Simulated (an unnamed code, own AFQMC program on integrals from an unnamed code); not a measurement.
**The selenium atom (triplet): AFQMC on the coupled-cluster ladder as a free ligand, def2-TZVP**

Aim: compute the selenium atom (triplet) with auxiliary-field quantum Monte Carlo on the same integrals as coupled cluster, and set the energies side by side.

Program: unnamed code, Gaussian basis, and an in-house AFQMC program on its integrals; all values are calculated. Level of theory: def2-TZVP, frozen cores. These are calculated values, not measurements.

Plan: Full CI; PBE (unrestricted); r2SCAN (unrestricted); PBE0 (unrestricted); CCSD(T) on UHF; B3LYP (unrestricted); wB97M-V (unrestricted); B2PLYP (unrestricted); CCSDT(Q) on UHF; CCSDTQ on UHF; Phaseless AFQMC, CISD trial on UHF; Phaseless AFQMC, single-determinant trial on UHF; Free-projection AFQMC, CISD trial on UHF.

**1. The atom**

A free atom, in its lowest state of this spin that the program finds. No spin-orbit coupling is included. The filled d shell of Se may be among the frozen orbitals whatever the setting's name suggests; the logs give the count.

1 atom, charge 0, spin multiplicity 3.

**2. Full CI**

Input file in.yaml:

```yaml
crystal:
  periodic: [false, false, false]
  atoms:
    - {symbol: Se, position_ang: [-2.089100, -0.811200, -0.093000]}
basis:
  gaussian: {orbitals: def2-TZVP}
magnetization: {spin_polarized: false, initial_magnetization: 2}
correlation: {method: fci, electrons: outside_noble_gas}
```

On the command line:

```sh
dft run in.yaml --threads 1 --pin off --events-out ev --progress --plain --max-ram 16896MiB --backend cuda --devices 0, --max-vram 18GiB
```

Log:

```text
Functional definition: HF
  name "HF"
  cite "Fock, Z. Phys. 61, 126 (1930) doi:10.1007/BF01340294"
  parent pbe
  exchange = exact_x
  correlation = 0
435 factors; integrals over basis functions are off by at most 4.7e-8 eV
mean field evaluation 1: about -65302.3123 eV, gradient 4.8e0 eV
mean field evaluation 2: about -65302.3124 eV, gradient 4.8e0 eV
mean field evaluation 4: about -65302.4866 eV, gradient 7.0e-1 eV
mean field evaluation 8: about -65302.4878 eV, gradient 2.3e-5 eV
mean field evaluation 16: about -65302.4870 eV, gradient 1.2e-1 eV
mean field evaluation 32: about -65302.4875 eV, gradient 1.8e-1 eV
mean field -65302.48784503 eV, -2399.8221646888 hartree, gradient 5.5e-7 eV, S^2 2.000000; 3 other end points of the search recorded, 0 dependent functions left out
mean field evaluation 64: about -65302.6246 eV, gradient 4.0e-3 eV
14 core orbitals not correlated: weight in the atoms' cores, before any rotation towards them, 1.000 or more for the frozen orbitals, at most 0.000 for the correlated occupied ones
reference -65302.48784503 eV, -2399.8221646888 hartree; 4, 2 occupied and 30, 32 virtual orbitals, 435 factors
state -65305.97573058 eV, -2399.9503421184 hartree
Total energy: -65305.97573058 eV, -2399.9503421184 hartree
```

Wall time 15 s (1 × NVIDIA H100 80GB HBM3 with 1 thread of AMD EPYC 7R13 (Zen 3), shared host); peak host memory 0.81 GiB.

From the report: 4,476,032 determinants, symmetry B3g.

**3. PBE (unrestricted)**

Input file in.yaml:

```yaml
crystal:
  periodic: [false, false, false]
  atoms:
    - {symbol: Se, position_ang: [-2.089100, -0.811200, -0.093000]}
basis:
  gaussian: {orbitals: def2-TZVP}
magnetization: {spin_polarized: true, initial_magnetization: 2}
hamiltonian: {xc: {name: PBE}}
output: {orbitals: {seedname: orbitals}}
```

On the command line:

```sh
dft run in.yaml --threads 1 --pin off --events-out ev --progress --plain --max-ram 5632MiB --backend cpu
```

Log:

```text
Functional definition: PBE
  name "PBE"
  cite "Perdew, Burke & Ernzerhof, Phys. Rev. Lett. 77, 3865 (1996) doi:10.1103/PhysRevLett.77.3865"
  parent pbe
  parameter kappa = 0.804
  parameter beta = 0.06672455060314922
  exchange = pbe_x(kappa = kappa, mu = beta*pi^2/3)
  correlation = pbe_c(beta = beta)
387 factors; their error is unknown
mean field evaluation 1: about -65337.8082 eV, gradient 7.2e0 eV
mean field evaluation 2: about -65337.9394 eV, gradient 3.9e0 eV
mean field evaluation 4: about -65337.9641 eV, gradient 2.1e-1 eV
mean field evaluation 8: about -65337.9367 eV, gradient 2.5e-3 eV
mean field evaluation 16: about -65337.9378 eV, gradient 1.9e-4 eV
mean field evaluation 32: about -65337.9372 eV, gradient 7.6e-4 eV
mean field -65337.93667269 eV, -2401.1248850772 hartree, gradient 1.6e-6 eV, S^2 2.002593; 3 other end points of the search recorded, 0 dependent functions left out
reference -65337.93669467 eV, -2401.1248858848 hartree; 18, 16 occupied and 30, 32 virtual orbitals, 387 factors
Total energy: -65337.93669467 eV, -2401.1248858848 hartree
```

Run time: 1 s. Hardware: 1 thread of AMD EPYC 7R13 (Zen 3), shared host; peak memory 0.73 GiB.

From the report: ⟨S²⟩ of the determinant 2.003 (pure triplet: 2.00).

**4. r2SCAN (unrestricted)**

Changes to in.yaml since step 3:

```diff
@@ -7,3 +7,2 @@
 magnetization: {spin_polarized: true, initial_magnetization: 2}
-hamiltonian: {xc: {name: PBE}}
-output: {orbitals: {seedname: orbitals}}
+hamiltonian: {xc: {name: r2SCAN}}
```

Same command.

Log:

```text
Functional definition: r2SCAN
  name "r2SCAN"
  cite "Furness, Kaplan, Ning, Perdew & Sun, J. Phys. Chem. Lett. 11, 8208 (2020) doi:10.1021/acs.jpclett.0c02405"
  cite "Furness, Kaplan, Ning, Perdew & Sun, J. Phys. Chem. Lett. 11, 9248 (2020) doi:10.1021/acs.jpclett.0c03077"
  parent r2scan
  parameter k0 = 0.174
  parameter k1 = 0.065
  parameter a1 = 4.9479
  exchange = r2scan_x(k0 = k0, k1 = k1, a1 = a1)
  correlation = r2scan_c
387 factors; their error is unknown
mean field evaluation 1: about -65347.3603 eV, gradient 5.4e0 eV
mean field evaluation 2: about -65347.4903 eV, gradient 1.8e0 eV
mean field evaluation 4: about -65347.4990 eV, gradient 1.5e-1 eV
mean field evaluation 8: about -65347.4707 eV, gradient 1.9e-4 eV
mean field evaluation 16: about -65347.4707 eV, gradient 8.6e-2 eV
mean field evaluation 32: about -65347.4707 eV, gradient 8.1e-4 eV
mean field -65347.47072662 eV, -2401.4752550966 hartree, gradient 5.3e-5 eV, S^2 2.004885; 2 other end points of the search recorded, 0 dependent functions left out
reference -65347.47073432 eV, -2401.4752553799 hartree; 18, 16 occupied and 30, 32 virtual orbitals, 387 factors
Total energy: -65347.47073432 eV, -2401.4752553799 hartree
```

Wall time 1.8 s (1 thread of AMD EPYC 7R13 (Zen 3), shared host); peak memory 0.73 GiB.

From the report: ⟨S²⟩ of the determinant 2.005 (pure triplet: 2.00).

**5. PBE0 (unrestricted)**

Changes to in.yaml since step 4:

```diff
@@ -7,2 +7,3 @@
 magnetization: {spin_polarized: true, initial_magnetization: 2}
-hamiltonian: {xc: {name: r2SCAN}}
+hamiltonian: {xc: {name: PBE0}}
+output: {orbitals: {seedname: orbitals}}
```

The command is unchanged.

Log:

```text
Functional definition: PBE0
  name "PBE0"
  cite "Adamo & Barone, J. Chem. Phys. 110, 6158 (1999) doi:10.1063/1.478522"
  cite "Perdew, Burke & Ernzerhof, Phys. Rev. Lett. 77, 3865 (1996) doi:10.1103/PhysRevLett.77.3865"
  parent pbe
  parameter a = 0.25
  parameter kappa = 0.804
  parameter beta = 0.06672455060314922
  exchange = (1 - a)*pbe_x(kappa = kappa, mu = beta*pi^2/3) + a*exact_x
  correlation = pbe_c(beta = beta)
322 factors; integrals over basis functions are off by at most 1.6e-4 eV
mean field evaluation 1: about -65340.0115 eV, gradient 4.9e0 eV
mean field evaluation 2: about -65340.1108 eV, gradient 1.7e0 eV
mean field evaluation 4: about -65340.1160 eV, gradient 5.4e-1 eV
mean field evaluation 8: about -65340.1181 eV, gradient 1.9e-3 eV
mean field -65340.11805328 eV, -2401.2050493353 hartree, gradient 1.1e-5 eV, S^2 2.003670; 0 other end points of the search recorded, 0 dependent functions left out
reference -65340.11806997 eV, -2401.2050499486 hartree; 18, 16 occupied and 30, 32 virtual orbitals, 322 factors
Total energy: -65340.11806997 eV, -2401.2050499486 hartree
```

Wall time 0.58 s (1 thread of AMD EPYC 7R13 (Zen 3), shared host); peak memory 0.73 GiB.

From the report: ⟨S²⟩ of the determinant 2.004 (pure triplet: 2.00).

**6. CCSD(T) on UHF**

Changes to in.yaml since step 5:

```diff
@@ -7,3 +7,2 @@
 magnetization: {spin_polarized: true, initial_magnetization: 2}
-hamiltonian: {xc: {name: PBE0}}
-output: {orbitals: {seedname: orbitals}}
+correlation: {method: ccsd_t, electrons: outside_noble_gas, hamiltonian_folder: ham}
```

On the command line:

```sh
dft run in.yaml --threads 1 --pin off --events-out ev --progress --plain --max-ram 16896MiB --backend cuda --devices 0, --max-vram 18GiB
```

Log:

```text
Functional definition: HF
  name "HF"
  cite "Fock, Z. Phys. 61, 126 (1930) doi:10.1007/BF01340294"
  parent pbe
  exchange = exact_x
  correlation = 0
322 factors; integrals over basis functions are off by at most 1.6e-4 eV
mean field evaluation 1: about -65302.3828 eV, gradient 4.9e0 eV
mean field evaluation 2: about -65302.3840 eV, gradient 4.9e0 eV
mean field evaluation 4: about -65302.6181 eV, gradient 5.4e-1 eV
mean field evaluation 8: about -65302.6246 eV, gradient 5.1e-3 eV
mean field evaluation 16: about -65302.6202 eV, gradient 6.3e-1 eV
mean field evaluation 32: about -65302.6246 eV, gradient 4.0e-3 eV
mean field evaluation 64: about -65302.6246 eV, gradient 2.8e-3 eV
mean field -65302.62461849 eV, -2399.8271910208 hartree, gradient 3.3e-6 eV, S^2 2.010209; 4 other end points of the search recorded, 0 dependent functions left out
14 core orbitals not correlated: weight in the atoms' cores, before any rotation towards them, 1.000 or more for the frozen orbitals, at most 0.000 for the correlated occupied ones
reference -65302.62461849 eV, -2399.8271910208 hartree; 4, 2 occupied and 30, 32 virtual orbitals, 322 factors
second order -2.72431937 eV of doubles, -0.00000000 eV of singles
cycle   1  -3.12108334 eV  change   -4.0e-1 eV  update   4.2e-2
cycle   2  -3.23628992 eV  change   -1.2e-1 eV  update   1.3e-2
cycle   3  -3.24124271 eV  change   -5.0e-3 eV  update   2.7e-3
cycle   4  -3.24113317 eV  change    1.1e-4 eV  update   4.5e-4
cycle   5  -3.24103500 eV  change    9.8e-5 eV  update   1.2e-4
cycle   6  -3.24109247 eV  change   -5.7e-5 eV  update   3.6e-5
cycle   7  -3.24108364 eV  change    8.8e-6 eV  update   9.2e-6
cycle   8  -3.24108316 eV  change    4.8e-7 eV  update   1.9e-6
perturbative correction -0.09991965 eV, -0.0036719794 hartree
Total energy: -65305.96562130 eV, -2399.9499706093 hartree
```

Run time: 3.6 s. Hardware: 1 × NVIDIA H100 80GB HBM3 with 1 thread of AMD EPYC 7R13 (Zen 3), shared host; peak host memory 0.86 GiB.

From the report: ⟨S²⟩ of the determinant 2.010 (pure triplet: 2.00); correlation -3.3410 eV; T1 0.008; largest double amplitude 0.05.

This run also writes the integrals to the folder ham.

**7. B3LYP (unrestricted)**

Changes to in.yaml since step 6:

```diff
@@ -7,2 +7,2 @@
 magnetization: {spin_polarized: true, initial_magnetization: 2}
-correlation: {method: ccsd_t, electrons: outside_noble_gas, hamiltonian_folder: ham}
+hamiltonian: {xc: {name: B3LYP}}
```

On the command line:

```sh
dft run in.yaml --threads 1 --pin off --events-out ev --progress --plain --max-ram 5632MiB --backend cpu
```

Log:

```text
Functional definition: B3LYP
  name "B3LYP"
  cite "Stephens, Devlin, Chabalowski & Frisch, J. Phys. Chem. 98, 11623 (1994) doi:10.1021/j100096a001"
  cite "Becke, Phys. Rev. A 38, 3098 (1988) doi:10.1103/PhysRevA.38.3098"
  cite "Lee, Yang & Parr, Phys. Rev. B 37, 785 (1988) doi:10.1103/PhysRevB.37.785"
  cite "Vosko, Wilk & Nusair, Can. J. Phys. 58, 1200 (1980) doi:10.1139/p80-159"
  parameter a0 = 0.2
  parameter ax = 0.72
  parameter ac = 0.81
  exchange = (1 - a0 - ax)*slater_x + ax*b88_x + a0*exact_x
  correlation = (1 - ac)*vwn_rpa_c + ac*lyp_c
322 factors; integrals over basis functions are off by at most 1.6e-4 eV
mean field evaluation 1: about -65348.7349 eV, gradient 5.5e0 eV
mean field evaluation 2: about -65348.8326 eV, gradient 2.3e0 eV
mean field evaluation 4: about -65348.8406 eV, gradient 4.6e-1 eV
mean field evaluation 8: about -65348.8419 eV, gradient 1.2e-3 eV
mean field -65348.84185665 eV, -2401.5256431960 hartree, gradient 8.9e-5 eV, S^2 2.002597; 0 other end points of the search recorded, 0 dependent functions left out
reference -65348.84199907 eV, -2401.5256484299 hartree; 18, 16 occupied and 30, 32 virtual orbitals, 322 factors
Total energy: -65348.84199907 eV, -2401.5256484299 hartree
```

Wall time 0.7 s (1 thread of AMD EPYC 7R13 (Zen 3), shared host); peak memory 0.73 GiB.

From the report: ⟨S²⟩ of the determinant 2.003 (pure triplet: 2.00).

**8. wB97M-V (unrestricted)**

Changes to in.yaml since step 7:

```diff
@@ -7,2 +7,3 @@
 magnetization: {spin_polarized: true, initial_magnetization: 2}
-hamiltonian: {xc: {name: B3LYP}}
+hamiltonian: {xc: {name: wB97M-V}}
+output: {orbitals: {seedname: orbitals}}
```

Same command.

Log:

```text
Functional definition: wB97M-V
  name "wB97M-V"
  cite "Mardirossian & Head-Gordon, J. Chem. Phys. 144, 214110 (2016) doi:10.1063/1.4952647"
  cite "Becke, J. Chem. Phys. 107, 8554 (1997) doi:10.1063/1.475007"
  cite "Vydrov & Van Voorhis, J. Chem. Phys. 133, 244103 (2010) doi:10.1063/1.3521275"
  # Of w^i u^j: cxij and so on, Table III.
  parameter omega = 0.3/bohr
  parameter cx = 0.15
  parameter cx01 = 1.007
  parameter cx10 = 0.259
  parameter css00 = 0.443
  parameter css04 = -1.437
  parameter css10 = -4.535
  parameter css20 = -3.390
  parameter css43 = 4.278
  parameter cos00 = 1.000
  parameter cos10 = 1.358
  parameter cos20 = 2.924
  parameter cos21 = -8.812
  parameter cos60 = -1.390
  parameter cos61 = 9.142
  parameter b = 6.0
  parameter c = 0.01
  gx(w, u) = 1 - cx + cx01*u + cx10*w
  gss(w, u) = css00 + css04*u^4 + css10*w + css20*w^2 + css43*w^4*u^3
  gos(w, u) = cos00 + cos10*w + (cos20 + cos21*u)*w^2 + (cos60 + cos61*u)*w^6
  exchange = spin_sum(e_x_unif_sr(omega)*gx(b97_w, b97_u_x)) + cx*exact_x_sr(omega) + exact_x_lr(omega)
  correlation = spin_sum(e_c_pw_mod_same_spin*gss(b97_w, b97_u_same))
      + integral(e_c_pw_mod_opposite_spin*gos(b97_w_opposite, b97_u_opposite)) + vv10(b, c)
322 factors; integrals over basis functions are off by at most 1.6e-4 eV
60 factors; integrals over basis functions are off by at most 1.0e-4 eV
mean field evaluation 1: about -65344.1916 eV, gradient 4.5e0 eV
mean field evaluation 2: about -65344.2692 eV, gradient 2.1e0 eV
mean field evaluation 4: about -65344.2776 eV, gradient 8.3e-2 eV
mean field evaluation 8: about -65344.2781 eV, gradient 1.7e-3 eV
mean field -65344.27812513 eV, -2401.3579291559 hartree, gradient 2.7e-5 eV, S^2 2.002819; 0 other end points of the search recorded, 0 dependent functions left out
reference -65344.27814859 eV, -2401.3579300180 hartree; 18, 16 occupied and 30, 32 virtual orbitals, 322 factors
Total energy: -65344.27814859 eV, -2401.3579300180 hartree
```

It took 2 s on 1 thread of AMD EPYC 7R13 (Zen 3), shared host; peak memory 0.73 GiB.

From the report: ⟨S²⟩ of the determinant 2.003 (pure triplet: 2.00).

**9. B2PLYP (unrestricted)**

Changes to in.yaml since step 8:

```diff
@@ -7,3 +7,3 @@
 magnetization: {spin_polarized: true, initial_magnetization: 2}
-hamiltonian: {xc: {name: wB97M-V}}
-output: {orbitals: {seedname: orbitals}}
+hamiltonian: {xc: {name: B2PLYP}}
+correlation: {electrons: outside_noble_gas}
```

The command is unchanged.

Log:

```text
Functional definition: B2PLYP
  name "B2PLYP"
  cite "Grimme, J. Chem. Phys. 124, 034108 (2006) doi:10.1063/1.2148954"
  cite "Becke, Phys. Rev. A 38, 3098 (1988) doi:10.1103/PhysRevA.38.3098"
  cite "Lee, Yang & Parr, Phys. Rev. B 37, 785 (1988) doi:10.1103/PhysRevB.37.785"
  parameter a = 0.53
  parameter c = 0.27
  exchange = (1 - a)*b88_x + a*exact_x
  correlation = (1 - c)*lyp_c + c*(mp2_os + mp2_ss)
322 factors; integrals over basis functions are off by at most 1.6e-4 eV
mean field evaluation 1: about -65335.6452 eV, gradient 4.1e0 eV
mean field evaluation 2: about -65335.6461 eV, gradient 4.0e0 eV
mean field evaluation 4: about -65335.7518 eV, gradient 6.1e-1 eV
mean field evaluation 8: about -65335.7541 eV, gradient 2.3e-3 eV
mean field evaluation 16: about -65335.7541 eV, gradient 2.6e-6 eV
mean field -65335.75414117 eV, -2401.0446785231 hartree, gradient 2.6e-6 eV, S^2 2.004700; 0 other end points of the search recorded, 0 dependent functions left out
14 core orbitals not correlated: weight in the atoms' cores, before any rotation towards them, 1.000 or more for the frozen orbitals, at most 0.000 for the correlated occupied ones
reference -65335.75423208 eV, -2401.0446818641 hartree; 4, 2 occupied and 30, 32 virtual orbitals, 322 factors
second order -3.34148072 eV of doubles, -0.00000000 eV of singles
Total energy: -65336.65643187 eV, -2401.0778370950 hartree
```

Run time: 0.67 s. Hardware: 1 thread of AMD EPYC 7R13 (Zen 3), shared host; peak memory 0.73 GiB.

From the report: ⟨S²⟩ of the determinant 2.005 (pure triplet: 2.00).

**10. CCSDT(Q) on UHF**

Changes to in.yaml since step 9:

```diff
@@ -7,3 +7,2 @@
 magnetization: {spin_polarized: true, initial_magnetization: 2}
-hamiltonian: {xc: {name: B2PLYP}}
-correlation: {electrons: outside_noble_gas}
+correlation: {method: ccsdt_q, electrons: outside_noble_gas}
```

On the command line:

```sh
dft run in.yaml --threads 1 --pin off --events-out ev --progress --plain --max-ram 16896MiB --backend cuda --devices 0, --max-vram 18GiB
```

Log:

```text
Functional definition: HF
  name "HF"
  cite "Fock, Z. Phys. 61, 126 (1930) doi:10.1007/BF01340294"
  parent pbe
  exchange = exact_x
  correlation = 0
435 factors; integrals over basis functions are off by at most 4.7e-8 eV
mean field evaluation 1: about -65302.3821 eV, gradient 4.9e0 eV
mean field evaluation 2: about -65302.3840 eV, gradient 4.9e0 eV
mean field evaluation 4: about -65302.6182 eV, gradient 5.4e-1 eV
mean field evaluation 8: about -65302.6246 eV, gradient 5.3e-3 eV
mean field evaluation 16: about -65302.6203 eV, gradient 6.2e-1 eV
mean field evaluation 32: about -65302.6205 eV, gradient 6.3e-1 eV
mean field evaluation 64: about -65302.6222 eV, gradient 1.5e-1 eV
mean field evaluation 96: about -65302.6246 eV, gradient 6.1e-4 eV
mean field -65302.62461994 eV, -2399.8271910741 hartree, gradient 3.3e-6 eV, S^2 2.010209; 5 other end points of the search recorded, 0 dependent functions left out
14 core orbitals not correlated: weight in the atoms' cores, before any rotation towards them, 1.000 or more for the frozen orbitals, at most 0.000 for the correlated occupied ones
reference -65302.62461994 eV, -2399.8271910741 hartree; 4, 2 occupied and 30, 32 virtual orbitals, 435 factors
second order -2.72433734 eV of doubles, -0.00000000 eV of singles
cycle   1  -3.12109880 eV  change   -4.0e-1 eV  update   4.9e-2
cycle   2  -3.36165375 eV  change   -2.4e-1 eV  update   1.9e-2
cycle   3  -3.35628210 eV  change    5.4e-3 eV  update   3.6e-3
cycle   4  -3.35821112 eV  change   -1.9e-3 eV  update   1.6e-3
cycle   5  -3.35721454 eV  change    1.0e-3 eV  update   4.5e-4
cycle   6  -3.35755402 eV  change   -3.4e-4 eV  update   1.4e-4
cycle   7  -3.35768323 eV  change   -1.3e-4 eV  update   4.6e-5
cycle   8  -3.35763160 eV  change    5.2e-5 eV  update   1.5e-5
cycle   9  -3.35762325 eV  change    8.4e-6 eV  update   4.0e-6
cycle  10  -3.35762783 eV  change   -4.6e-6 eV  update   1.0e-6
cycle  11  -3.35762736 eV  change    4.7e-7 eV  update   2.7e-7
perturbative correction -0.00227272 eV, -0.0000835210 hartree
Total energy: -65305.98452002 eV, -2399.9506651247 hartree
```

Run time: 4.1 s. Hardware: 1 × NVIDIA H100 80GB HBM3 with 1 thread of AMD EPYC 7R13 (Zen 3), shared host; peak host memory 0.85 GiB.

From the report: ⟨S²⟩ of the determinant 2.010 (pure triplet: 2.00); correlation -3.3599 eV; T1 0.008; largest double amplitude 0.05.

**11. CCSDTQ on UHF**

Changes to in.yaml since step 10:

```diff
@@ -7,2 +7,2 @@
 magnetization: {spin_polarized: true, initial_magnetization: 2}
-correlation: {method: ccsdt_q, electrons: outside_noble_gas}
+correlation: {method: ccsdtq, electrons: outside_noble_gas}
```

Launched as before.

Log:

```text
Functional definition: HF
  name "HF"
  cite "Fock, Z. Phys. 61, 126 (1930) doi:10.1007/BF01340294"
  parent pbe
  exchange = exact_x
  correlation = 0
435 factors; integrals over basis functions are off by at most 4.7e-8 eV
mean field evaluation 1: about -65302.3821 eV, gradient 4.9e0 eV
mean field evaluation 2: about -65302.3840 eV, gradient 4.9e0 eV
mean field evaluation 4: about -65302.6182 eV, gradient 5.4e-1 eV
mean field evaluation 8: about -65302.6246 eV, gradient 5.3e-3 eV
mean field evaluation 16: about -65302.6203 eV, gradient 6.2e-1 eV
mean field evaluation 32: about -65302.6205 eV, gradient 6.3e-1 eV
mean field evaluation 64: about -65302.6222 eV, gradient 1.5e-1 eV
mean field evaluation 96: about -65302.6246 eV, gradient 6.1e-4 eV
mean field -65302.62461994 eV, -2399.8271910741 hartree, gradient 3.3e-6 eV, S^2 2.010209; 5 other end points of the search recorded, 0 dependent functions left out
14 core orbitals not correlated: weight in the atoms' cores, before any rotation towards them, 1.000 or more for the frozen orbitals, at most 0.000 for the correlated occupied ones
reference -65302.62461994 eV, -2399.8271910741 hartree; 4, 2 occupied and 30, 32 virtual orbitals, 435 factors
second order -2.72433734 eV of doubles, -0.00000000 eV of singles
cycle   1  -3.12109880 eV  change   -4.0e-1 eV  update   4.9e-2
cycle   2  -3.36753533 eV  change   -2.5e-1 eV  update   1.9e-2
cycle   3  -3.35598048 eV  change    1.2e-2 eV  update   4.0e-3
cycle   4  -3.36087924 eV  change   -4.9e-3 eV  update   1.8e-3
cycle   5  -3.36005031 eV  change    8.3e-4 eV  update   5.4e-4
cycle   6  -3.35991334 eV  change    1.4e-4 eV  update   1.7e-4
cycle   7  -3.36014586 eV  change   -2.3e-4 eV  update   6.2e-5
cycle   8  -3.36017981 eV  change   -3.4e-5 eV  update   2.0e-5
cycle   9  -3.36015382 eV  change    2.6e-5 eV  update   5.9e-6
cycle  10  -3.36015400 eV  change   -1.7e-7 eV  update   2.1e-6
cycle  11  -3.36015379 eV  change    2.0e-7 eV  update   6.7e-7
Total energy: -65305.98477373 eV, -2399.9506744483 hartree
```

Wall time 7 s (1 × NVIDIA H100 80GB HBM3 with 1 thread of AMD EPYC 7R13 (Zen 3), shared host); peak host memory 0.86 GiB.

From the report: ⟨S²⟩ of the determinant 2.010 (pure triplet: 2.00); correlation -3.3602 eV; T1 0.008; largest double amplitude 0.05.

(Continued in part 2 of 2.)
